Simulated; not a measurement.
# Ta₂ (septet): PBE, BLYP, r2SCAN, B97M-V, PBE0, B3LYP over vertical spin and charge gaps, def2-QZVPP

Aim: run Ta₂ (septet) with these functionals over vertical spin and charge gaps, and hold them against the top wave-function level at the same points.

Program: an electronic-structure code, Gaussian basis. Level of theory: def2-QZVPP, all electrons in the functionals. These are calculated values, not measurements.

Plan: PBE, BLYP, r2SCAN, B97M-V, PBE0, B3LYP, at charge 0, septet; charge 0, quintet; charge 0, nonet; charge 1, sextet; charge 1, octet.

**1. What is computed**

The geometry is a PBE0/def2-TZVP stationary point (not a proven minimum). No spin-orbit coupling is included. Elements past krypton take def2 core potentials.

2 atoms, charge 0, spin multiplicity 7.

Atoms are counted from 1 here; the program's logs count them from 0.

Bond lengths: Ta1–Ta2 2.422 Å.

No dispersion term is added; B97M-V holds VV10 nonlocal correlation. B3LYP takes the VWN-RPA correlation.

The geometry shown and the zero of energy belong to the point charge 0, septet. The yardstick, UCCSD(T), and other wave-function levels (R restricted, U unrestricted, valence and pair active spaces) come from earlier runs.

**2. PBE, charge 0, septet**

in.yaml

```yaml
crystal:
  periodic: [false, false, false]
  atoms:
    - {symbol: Ta, position_ang: [0.000000, 0.000000, 0.000000]}
    - {symbol: Ta, position_ang: [0.000000, 0.000000, 2.421800]}
basis:
  gaussian: {orbitals: "def2-QZVPP.json"}
magnetization: {spin_polarized: true, initial_magnetization: 6}
hamiltonian: {xc: {name: PBE}}
output: {orbitals: {seedname: orbitals}}
```

On the command line:

```sh
$ dft run in.yaml --threads 2 --pin off --events-out ev --progress --plain --max-ram 24576MiB --backend cuda --devices 0, --max-vram 18GiB
```

Log, cut to the lines that bear on the results:

```text
Functional definition: PBE
  name "PBE"
  cite "Perdew, Burke & Ernzerhof, Phys. Rev. Lett. 77, 3865 (1996) doi:10.1103/PhysRevLett.77.3865"
  parent pbe
[...]
780 factors; their error is unknown
[...]
mean field -3097.76686572 eV, -113.8408325733 hartree, gradient 3.5e-6 eV, S^2 12.004428; 13 other end points of the search recorded, 0 dependent functions left out
reference -3097.76690167 eV, -113.8408338947 hartree; 16, 10 occupied and 146, 152 virtual orbitals, 780 factors
Total energy: -3097.76690167 eV, -113.8408338947 hartree
```

Wall time 18 s (1 × H100 (card shared with other runs) with 2 threads of AMD EPYC 7R13, shared host); peak host memory 0.83 GiB.

From the report: ⟨S²⟩ of the determinant 12.004 (pure septet: 12.00).

**3. PBE, charge 0, quintet**

in.yaml, as its differences from that of step 2:

```diff
@@ -7,3 +7,3 @@
   gaussian: {orbitals: "def2-QZVPP.json"}
-magnetization: {spin_polarized: true, initial_magnetization: 6}
+magnetization: {spin_polarized: true, initial_magnetization: 4}
 hamiltonian: {xc: {name: PBE}}
```

Launched as before.

Log, cut to the lines that bear on the results:

```text
Functional definition: PBE
  name "PBE"
  cite "Perdew, Burke & Ernzerhof, Phys. Rev. Lett. 77, 3865 (1996) doi:10.1103/PhysRevLett.77.3865"
  parent pbe
[...]
780 factors; their error is unknown
[...]
mean field -3098.62314763 eV, -113.8723003531 hartree, gradient 5.7e-6 eV, S^2 6.002549; 15 other end points of the search recorded, 0 dependent functions left out
reference -3098.62318337 eV, -113.8723016666 hartree; 15, 11 occupied and 147, 151 virtual orbitals, 780 factors
Total energy: -3098.62318337 eV, -113.8723016666 hartree
```

Run time: 14 s. Hardware: 1 × H100 (card shared with other runs) with 2 threads of AMD EPYC 7R13, shared host; peak host memory 0.84 GiB.

From the report: ⟨S²⟩ of the determinant 6.003 (pure quintet: 6.00).

From charge 0, septet: -19.7 kcal/mol.

**4. PBE, charge 0, nonet**

in.yaml, as its differences from that of step 3:

```diff
@@ -7,3 +7,3 @@
   gaussian: {orbitals: "def2-QZVPP.json"}
-magnetization: {spin_polarized: true, initial_magnetization: 4}
+magnetization: {spin_polarized: true, initial_magnetization: 8}
 hamiltonian: {xc: {name: PBE}}
```

Launched as before.

Log, cut to the lines that bear on the results:

```text
Functional definition: PBE
  name "PBE"
  cite "Perdew, Burke & Ernzerhof, Phys. Rev. Lett. 77, 3865 (1996) doi:10.1103/PhysRevLett.77.3865"
  parent pbe
[...]
780 factors; their error is unknown
[...]
mean field -3096.92662435 eV, -113.8099542727 hartree, gradient 3.9e-6 eV, S^2 20.009833; 13 other end points of the search recorded, 0 dependent functions left out
reference -3096.92666087 eV, -113.8099556146 hartree; 17, 9 occupied and 145, 153 virtual orbitals, 780 factors
Total energy: -3096.92666087 eV, -113.8099556146 hartree
```

Run time: 12 s. Hardware: 1 × H100 (card shared with other runs) with 2 threads of AMD EPYC 7R13, shared host; peak host memory 0.83 GiB.

From the report: ⟨S²⟩ of the determinant 20.010 (pure nonet: 20.00).

From charge 0, septet: +19.4 kcal/mol.

**5. PBE, charge 1, sextet**

in.yaml, as its differences from that of step 4:

```diff
@@ -7,3 +7,4 @@
   gaussian: {orbitals: "def2-QZVPP.json"}
-magnetization: {spin_polarized: true, initial_magnetization: 8}
+total_charge: 1
+magnetization: {spin_polarized: true, initial_magnetization: 5}
 hamiltonian: {xc: {name: PBE}}
```

The command is unchanged.

Log, cut to the lines that bear on the results:

```text
Functional definition: PBE
  name "PBE"
  cite "Perdew, Burke & Ernzerhof, Phys. Rev. Lett. 77, 3865 (1996) doi:10.1103/PhysRevLett.77.3865"
  parent pbe
[...]
780 factors; their error is unknown
[...]
mean field -3091.89291503 eV, -113.6249688672 hartree, gradient 1.0e-5 eV, S^2 8.753481; 14 other end points of the search recorded, 0 dependent functions left out
reference -3091.89295542 eV, -113.6249703513 hartree; 15, 10 occupied and 147, 152 virtual orbitals, 780 factors
Total energy: -3091.89295542 eV, -113.6249703513 hartree
```

It took 21 s on 1 × H100 (card shared with other runs) with 2 threads of AMD EPYC 7R13, shared host; peak host memory 0.83 GiB.

From the report: ⟨S²⟩ of the determinant 8.753 (pure sextet: 8.75).

From charge 0, septet: +135.5 kcal/mol.

**6. PBE, charge 1, octet**

in.yaml, as its differences from that of step 5:

```diff
@@ -8,3 +8,3 @@
 total_charge: 1
-magnetization: {spin_polarized: true, initial_magnetization: 5}
+magnetization: {spin_polarized: true, initial_magnetization: 7}
 hamiltonian: {xc: {name: PBE}}
```

Launched as before.

Log, cut to the lines that bear on the results:

```text
Functional definition: PBE
  name "PBE"
  cite "Perdew, Burke & Ernzerhof, Phys. Rev. Lett. 77, 3865 (1996) doi:10.1103/PhysRevLett.77.3865"
  parent pbe
[...]
780 factors; their error is unknown
[...]
mean field -3091.20454536 eV, -113.5996717482 hartree, gradient 2.8e-5 eV, S^2 15.756732; 7 other end points of the search recorded, 0 dependent functions left out
reference -3091.20458631 eV, -113.5996732531 hartree; 16, 9 occupied and 146, 153 virtual orbitals, 780 factors
Total energy: -3091.20458631 eV, -113.5996732531 hartree
```

Run time: 11 s. Hardware: 1 × H100 (card shared with other runs) with 2 threads of AMD EPYC 7R13, shared host; peak host memory 0.81 GiB.

From the report: ⟨S²⟩ of the determinant 15.757 (pure octet: 15.75).

From charge 0, septet: +151.3 kcal/mol.

**7. BLYP, charge 0, septet**

in.yaml

```yaml
crystal:
  periodic: [false, false, false]
  atoms:
    - {symbol: Ta, position_ang: [0.000000, 0.000000, 0.000000]}
    - {symbol: Ta, position_ang: [0.000000, 0.000000, 2.421800]}
basis:
  gaussian: {orbitals: "def2-QZVPP.json"}
magnetization: {spin_polarized: true, initial_magnetization: 6}
hamiltonian: {xc: {name: BLYP}}
```

Same command.

Log, cut to the lines that bear on the results:

```text
Functional definition: BLYP
  name "BLYP"
  cite "Becke, Phys. Rev. A 38, 3098 (1988) doi:10.1103/PhysRevA.38.3098"
  cite "Lee, Yang & Parr, Phys. Rev. B 37, 785 (1988) doi:10.1103/PhysRevB.37.785"
[...]
780 factors; their error is unknown
[...]
mean field -3095.15284790 eV, -113.7447691905 hartree, gradient 1.4e-6 eV, S^2 12.004413; 13 other end points of the search recorded, 0 dependent functions left out
reference -3095.15308269 eV, -113.7447778187 hartree; 16, 10 occupied and 146, 152 virtual orbitals, 780 factors
Total energy: -3095.15308269 eV, -113.7447778187 hartree
```

It took 18 s on 1 × H100 (card shared with other runs) with 2 threads of AMD EPYC 7R13, shared host; peak host memory 0.84 GiB.

From the report: ⟨S²⟩ of the determinant 12.004 (pure septet: 12.00).

**8. BLYP, charge 0, quintet**

in.yaml, as its differences from that of step 7:

```diff
@@ -7,3 +7,3 @@
   gaussian: {orbitals: "def2-QZVPP.json"}
-magnetization: {spin_polarized: true, initial_magnetization: 6}
+magnetization: {spin_polarized: true, initial_magnetization: 4}
 hamiltonian: {xc: {name: BLYP}}
```

Same command.

Log, cut to the lines that bear on the results:

```text
Functional definition: BLYP
  name "BLYP"
  cite "Becke, Phys. Rev. A 38, 3098 (1988) doi:10.1103/PhysRevA.38.3098"
  cite "Lee, Yang & Parr, Phys. Rev. B 37, 785 (1988) doi:10.1103/PhysRevB.37.785"
[...]
780 factors; their error is unknown
[...]
mean field -3096.20376679 eV, -113.7833897471 hartree, gradient 6.2e-6 eV, S^2 6.002574; 16 other end points of the search recorded, 0 dependent functions left out
reference -3096.20400063 eV, -113.7833983408 hartree; 15, 11 occupied and 147, 151 virtual orbitals, 780 factors
Total energy: -3096.20400063 eV, -113.7833983408 hartree
```

Wall time 16 s (1 × H100 (card shared with other runs) with 2 threads of AMD EPYC 7R13, shared host); peak host memory 0.84 GiB.

From the report: ⟨S²⟩ of the determinant 6.003 (pure quintet: 6.00).

From charge 0, septet: -24.2 kcal/mol.

**9. BLYP, charge 0, nonet**

in.yaml, as its differences from that of step 8:

```diff
@@ -7,3 +7,3 @@
   gaussian: {orbitals: "def2-QZVPP.json"}
-magnetization: {spin_polarized: true, initial_magnetization: 4}
+magnetization: {spin_polarized: true, initial_magnetization: 8}
 hamiltonian: {xc: {name: BLYP}}
```

Launched as before.

Log, cut to the lines that bear on the results:

```text
Functional definition: BLYP
  name "BLYP"
  cite "Becke, Phys. Rev. A 38, 3098 (1988) doi:10.1103/PhysRevA.38.3098"
  cite "Lee, Yang & Parr, Phys. Rev. B 37, 785 (1988) doi:10.1103/PhysRevB.37.785"
[...]
780 factors; their error is unknown
[...]
mean field -3094.00544477 eV, -113.7026029032 hartree, gradient 7.0e-6 eV, S^2 20.007230; 17 other end points of the search recorded, 0 dependent functions left out
reference -3094.00568113 eV, -113.7026115891 hartree; 17, 9 occupied and 145, 153 virtual orbitals, 780 factors
Total energy: -3094.00568113 eV, -113.7026115891 hartree
```

Run time: 13 s. Hardware: 1 × H100 (card shared with other runs) with 2 threads of AMD EPYC 7R13, shared host; peak host memory 0.83 GiB.

From the report: ⟨S²⟩ of the determinant 20.007 (pure nonet: 20.00).

From charge 0, septet: +26.5 kcal/mol.

**10. BLYP, charge 1, sextet**

in.yaml, as its differences from that of step 9:

```diff
@@ -7,3 +7,4 @@
   gaussian: {orbitals: "def2-QZVPP.json"}
-magnetization: {spin_polarized: true, initial_magnetization: 8}
+total_charge: 1
+magnetization: {spin_polarized: true, initial_magnetization: 5}
 hamiltonian: {xc: {name: BLYP}}
```

Launched as before.

Log, cut to the lines that bear on the results:

```text
Functional definition: BLYP
  name "BLYP"
  cite "Becke, Phys. Rev. A 38, 3098 (1988) doi:10.1103/PhysRevA.38.3098"
  cite "Lee, Yang & Parr, Phys. Rev. B 37, 785 (1988) doi:10.1103/PhysRevB.37.785"
[...]
780 factors; their error is unknown
[...]
mean field -3089.49854822 eV, -113.5369775097 hartree, gradient 7.4e-6 eV, S^2 8.752700; 12 other end points of the search recorded, 0 dependent functions left out
reference -3089.49880251 eV, -113.5369868549 hartree; 15, 10 occupied and 147, 152 virtual orbitals, 780 factors
Total energy: -3089.49880251 eV, -113.5369868549 hartree
```

Wall time 37 s (1 × H100 (card shared with other runs) with 2 threads of AMD EPYC 7R13, shared host); peak host memory 0.82 GiB.

From the report: ⟨S²⟩ of the determinant 8.753 (pure sextet: 8.75).

From charge 0, septet: +130.4 kcal/mol.

**11. BLYP, charge 1, octet**

in.yaml, as its differences from that of step 10:

```diff
@@ -8,3 +8,3 @@
 total_charge: 1
-magnetization: {spin_polarized: true, initial_magnetization: 5}
+magnetization: {spin_polarized: true, initial_magnetization: 7}
 hamiltonian: {xc: {name: BLYP}}
```

The command is unchanged.

Log, cut to the lines that bear on the results:

```text
Functional definition: BLYP
  name "BLYP"
  cite "Becke, Phys. Rev. A 38, 3098 (1988) doi:10.1103/PhysRevA.38.3098"
  cite "Lee, Yang & Parr, Phys. Rev. B 37, 785 (1988) doi:10.1103/PhysRevB.37.785"
[...]
780 factors; their error is unknown
[...]
mean field -3088.55067483 eV, -113.5021438051 hartree, gradient 2.2e-5 eV, S^2 15.754829; 7 other end points of the search recorded, 0 dependent functions left out
reference -3088.55093021 eV, -113.5021531903 hartree; 16, 9 occupied and 146, 153 virtual orbitals, 780 factors
Total energy: -3088.55093021 eV, -113.5021531903 hartree
```

Run time: 12 s. Hardware: 1 × H100 (card shared with other runs) with 2 threads of AMD EPYC 7R13, shared host; peak host memory 0.82 GiB.

From the report: ⟨S²⟩ of the determinant 15.755 (pure octet: 15.75).

From charge 0, septet: +152.2 kcal/mol.

**12. r2SCAN, charge 0, septet**

in.yaml

```yaml
crystal:
  periodic: [false, false, false]
  atoms:
    - {symbol: Ta, position_ang: [0.000000, 0.000000, 0.000000]}
    - {symbol: Ta, position_ang: [0.000000, 0.000000, 2.421800]}
basis:
  gaussian: {orbitals: "def2-QZVPP.json"}
magnetization: {spin_polarized: true, initial_magnetization: 6}
hamiltonian: {xc: {name: r2SCAN}}
```

Launched as before.

Log, cut to the lines that bear on the results:

```text
Functional definition: r2SCAN
  name "r2SCAN"
  cite "Furness, Kaplan, Ning, Perdew & Sun, J. Phys. Chem. Lett. 11, 8208 (2020) doi:10.1021/acs.jpclett.0c02405"
  cite "Furness, Kaplan, Ning, Perdew & Sun, J. Phys. Chem. Lett. 11, 9248 (2020) doi:10.1021/acs.jpclett.0c03077"
  parent r2scan
[...]
780 factors; their error is unknown
[...]
mean field -3097.30684365 eV, -113.8239270741 hartree, gradient 8.0e-6 eV, S^2 12.010711; 26 other end points of the search recorded, 0 dependent functions left out
reference -3097.30686881 eV, -113.8239279988 hartree; 16, 10 occupied and 146, 152 virtual orbitals, 780 factors
Total energy: -3097.30686881 eV, -113.8239279988 hartree
```

Run time: 30 s. Hardware: 1 × H100 (card shared with other runs) with 2 threads of AMD EPYC 7R13, shared host; peak host memory 0.9 GiB.

From the report: ⟨S²⟩ of the determinant 12.011 (pure septet: 12.00).

**13. r2SCAN, charge 0, quintet**

in.yaml, as its differences from that of step 12:

```diff
@@ -7,3 +7,3 @@
   gaussian: {orbitals: "def2-QZVPP.json"}
-magnetization: {spin_polarized: true, initial_magnetization: 6}
+magnetization: {spin_polarized: true, initial_magnetization: 4}
 hamiltonian: {xc: {name: r2SCAN}}
```

Same command.

Log, cut to the lines that bear on the results:

```text
Functional definition: r2SCAN
  name "r2SCAN"
  cite "Furness, Kaplan, Ning, Perdew & Sun, J. Phys. Chem. Lett. 11, 8208 (2020) doi:10.1021/acs.jpclett.0c02405"
  cite "Furness, Kaplan, Ning, Perdew & Sun, J. Phys. Chem. Lett. 11, 9248 (2020) doi:10.1021/acs.jpclett.0c03077"
  parent r2scan
[...]
780 factors; their error is unknown
[...]
mean field -3097.93654394 eV, -113.8470681329 hartree, gradient 3.9e-6 eV, S^2 6.016197; 16 other end points of the search recorded, 0 dependent functions left out
reference -3097.93656847 eV, -113.8470690343 hartree; 15, 11 occupied and 147, 151 virtual orbitals, 780 factors
Total energy: -3097.93656847 eV, -113.8470690343 hartree
```

Run time: 21 s. Hardware: 1 × H100 (card shared with other runs) with 2 threads of AMD EPYC 7R13, shared host; peak host memory 0.91 GiB.

From the report: ⟨S²⟩ of the determinant 6.016 (pure quintet: 6.00).

From charge 0, septet: -14.5 kcal/mol.

**14. r2SCAN, charge 0, nonet**

in.yaml, as its differences from that of step 13:

```diff
@@ -7,3 +7,3 @@
   gaussian: {orbitals: "def2-QZVPP.json"}
-magnetization: {spin_polarized: true, initial_magnetization: 4}
+magnetization: {spin_polarized: true, initial_magnetization: 8}
 hamiltonian: {xc: {name: r2SCAN}}
```

The command is unchanged.

Log, cut to the lines that bear on the results:

```text
Functional definition: r2SCAN
  name "r2SCAN"
  cite "Furness, Kaplan, Ning, Perdew & Sun, J. Phys. Chem. Lett. 11, 8208 (2020) doi:10.1021/acs.jpclett.0c02405"
  cite "Furness, Kaplan, Ning, Perdew & Sun, J. Phys. Chem. Lett. 11, 9248 (2020) doi:10.1021/acs.jpclett.0c03077"
  parent r2scan
[...]
780 factors; their error is unknown
[...]
mean field -3096.69143253 eV, -113.8013111326 hartree, gradient 4.7e-6 eV, S^2 20.027350; 15 other end points of the search recorded, 0 dependent functions left out
reference -3096.69146132 eV, -113.8013121905 hartree; 17, 9 occupied and 145, 153 virtual orbitals, 780 factors
Total energy: -3096.69146132 eV, -113.8013121905 hartree
```

It took 16 s on 1 × H100 (card shared with other runs) with 2 threads of AMD EPYC 7R13, shared host; peak host memory 0.89 GiB.

From the report: ⟨S²⟩ of the determinant 20.027 (pure nonet: 20.00).

From charge 0, septet: +14.2 kcal/mol.

**15. r2SCAN, charge 1, sextet**

in.yaml, as its differences from that of step 14:

```diff
@@ -7,3 +7,4 @@
   gaussian: {orbitals: "def2-QZVPP.json"}
-magnetization: {spin_polarized: true, initial_magnetization: 8}
+total_charge: 1
+magnetization: {spin_polarized: true, initial_magnetization: 5}
 hamiltonian: {xc: {name: r2SCAN}}
```

The command is unchanged.

Log, cut to the lines that bear on the results:

```text
Functional definition: r2SCAN
  name "r2SCAN"
  cite "Furness, Kaplan, Ning, Perdew & Sun, J. Phys. Chem. Lett. 11, 8208 (2020) doi:10.1021/acs.jpclett.0c02405"
  cite "Furness, Kaplan, Ning, Perdew & Sun, J. Phys. Chem. Lett. 11, 9248 (2020) doi:10.1021/acs.jpclett.0c03077"
  parent r2scan
[...]
780 factors; their error is unknown
[...]
mean field -3091.40318910 eV, -113.6069717711 hartree, gradient 2.4e-6 eV, S^2 8.770416; 21 other end points of the search recorded, 0 dependent functions left out
reference -3091.40320684 eV, -113.6069724231 hartree; 15, 10 occupied and 147, 152 virtual orbitals, 780 factors
Total energy: -3091.40320684 eV, -113.6069724231 hartree
```

Run time: 40 s. Hardware: 1 × H100 (card shared with other runs) with 2 threads of AMD EPYC 7R13, shared host; peak host memory 0.9 GiB.

From the report: ⟨S²⟩ of the determinant 8.770 (pure sextet: 8.75).

From charge 0, septet: +136.1 kcal/mol.

**16. r2SCAN, charge 1, octet**

in.yaml, as its differences from that of step 15:

```diff
@@ -8,3 +8,3 @@
 total_charge: 1
-magnetization: {spin_polarized: true, initial_magnetization: 5}
+magnetization: {spin_polarized: true, initial_magnetization: 7}
 hamiltonian: {xc: {name: r2SCAN}}
```

The command is unchanged.

Log, cut to the lines that bear on the results:

```text
Functional definition: r2SCAN
  name "r2SCAN"
  cite "Furness, Kaplan, Ning, Perdew & Sun, J. Phys. Chem. Lett. 11, 8208 (2020) doi:10.1021/acs.jpclett.0c02405"
  cite "Furness, Kaplan, Ning, Perdew & Sun, J. Phys. Chem. Lett. 11, 9248 (2020) doi:10.1021/acs.jpclett.0c03077"
  parent r2scan
[...]
780 factors; their error is unknown
[...]
mean field -3091.02402346 eV, -113.5930376908 hartree, gradient 2.7e-6 eV, S^2 15.765912; 12 other end points of the search recorded, 0 dependent functions left out
reference -3091.02404082 eV, -113.5930383289 hartree; 16, 9 occupied and 146, 153 virtual orbitals, 780 factors
Total energy: -3091.02404082 eV, -113.5930383289 hartree
```

Wall time 18 s (1 × H100 (card shared with other runs) with 2 threads of AMD EPYC 7R13, shared host); peak host memory 0.88 GiB.

From the report: ⟨S²⟩ of the determinant 15.766 (pure octet: 15.75).

From charge 0, septet: +144.9 kcal/mol.

**17. B97M-V, charge 0, septet**

in.yaml

```yaml
crystal:
  periodic: [false, false, false]
  atoms:
    - {symbol: Ta, position_ang: [0.000000, 0.000000, 0.000000]}
    - {symbol: Ta, position_ang: [0.000000, 0.000000, 2.421800]}
basis:
  gaussian: {orbitals: "def2-QZVPP.json"}
magnetization: {spin_polarized: true, initial_magnetization: 6}
hamiltonian: {xc: {name: B97M-V}}
```

Same command.

Log, cut to the lines that bear on the results:

```text
Functional definition: B97M-V
  name "B97M-V"
  cite "Mardirossian & Head-Gordon, J. Chem. Phys. 142, 074111 (2015) doi:10.1063/1.4907719"
  cite "Becke, J. Chem. Phys. 107, 8554 (1997) doi:10.1063/1.475007"
  cite "Vydrov & Van Voorhis, J. Chem. Phys. 133, 244103 (2010) doi:10.1063/1.3521275"
  # Of w^i u^j: cxij and so on, Table III.
[...]
  gx(w, u) = cx00 + cx01*u + cx02*u^2 + (cx10 + cx11*u)*w
[...]
  gos(w, u) = cos00 + cos01*u + cos03*u^3 + cos10*w + cos32*w^3*u^2
[...]
      + integral(e_c_pw_mod_opposite_spin*gos(b97_w_opposite, b97_u_opposite)) + vv10(b, c)
780 factors; their error is unknown
[...]
mean field -3095.61591712 eV, -113.7617866704 hartree, gradient 1.2e-6 eV, S^2 12.012219; 25 other end points of the search recorded, 0 dependent functions left out
reference -3095.61596612 eV, -113.7617884710 hartree; 16, 10 occupied and 146, 152 virtual orbitals, 780 factors
Total energy: -3095.61596612 eV, -113.7617884710 hartree
```

It took 35 s on 1 × H100 (card shared with other runs) with 2 threads of AMD EPYC 7R13, shared host; peak host memory 1.1 GiB.

From the report: ⟨S²⟩ of the determinant 12.012 (pure septet: 12.00).

**18. B97M-V, charge 0, quintet**

in.yaml, as its differences from that of step 17:

```diff
@@ -7,3 +7,3 @@
   gaussian: {orbitals: "def2-QZVPP.json"}
-magnetization: {spin_polarized: true, initial_magnetization: 6}
+magnetization: {spin_polarized: true, initial_magnetization: 4}
 hamiltonian: {xc: {name: B97M-V}}
```

Launched as before.

Log, cut to the lines that bear on the results:

```text
Functional definition: B97M-V
  name "B97M-V"
  cite "Mardirossian & Head-Gordon, J. Chem. Phys. 142, 074111 (2015) doi:10.1063/1.4907719"
  cite "Becke, J. Chem. Phys. 107, 8554 (1997) doi:10.1063/1.475007"
  cite "Vydrov & Van Voorhis, J. Chem. Phys. 133, 244103 (2010) doi:10.1063/1.3521275"
  # Of w^i u^j: cxij and so on, Table III.
[...]
  gx(w, u) = cx00 + cx01*u + cx02*u^2 + (cx10 + cx11*u)*w
[...]
  gos(w, u) = cos00 + cos01*u + cos03*u^3 + cos10*w + cos32*w^3*u^2
[...]
      + integral(e_c_pw_mod_opposite_spin*gos(b97_w_opposite, b97_u_opposite)) + vv10(b, c)
780 factors; their error is unknown
[...]
mean field -3096.13937896 eV, -113.7810235382 hartree, gradient 1.8e-5 eV, S^2 6.007606; 18 other end points of the search recorded, 0 dependent functions left out
reference -3096.13942836 eV, -113.7810253534 hartree; 15, 11 occupied and 147, 151 virtual orbitals, 780 factors
Total energy: -3096.13942836 eV, -113.7810253534 hartree
```

Wall time 25 s (1 × H100 (card shared with other runs) with 2 threads of AMD EPYC 7R13, shared host); peak host memory 1 GiB.

From the report: ⟨S²⟩ of the determinant 6.008 (pure quintet: 6.00).

From charge 0, septet: -12.1 kcal/mol.

(Continued in part 2 of 2.)
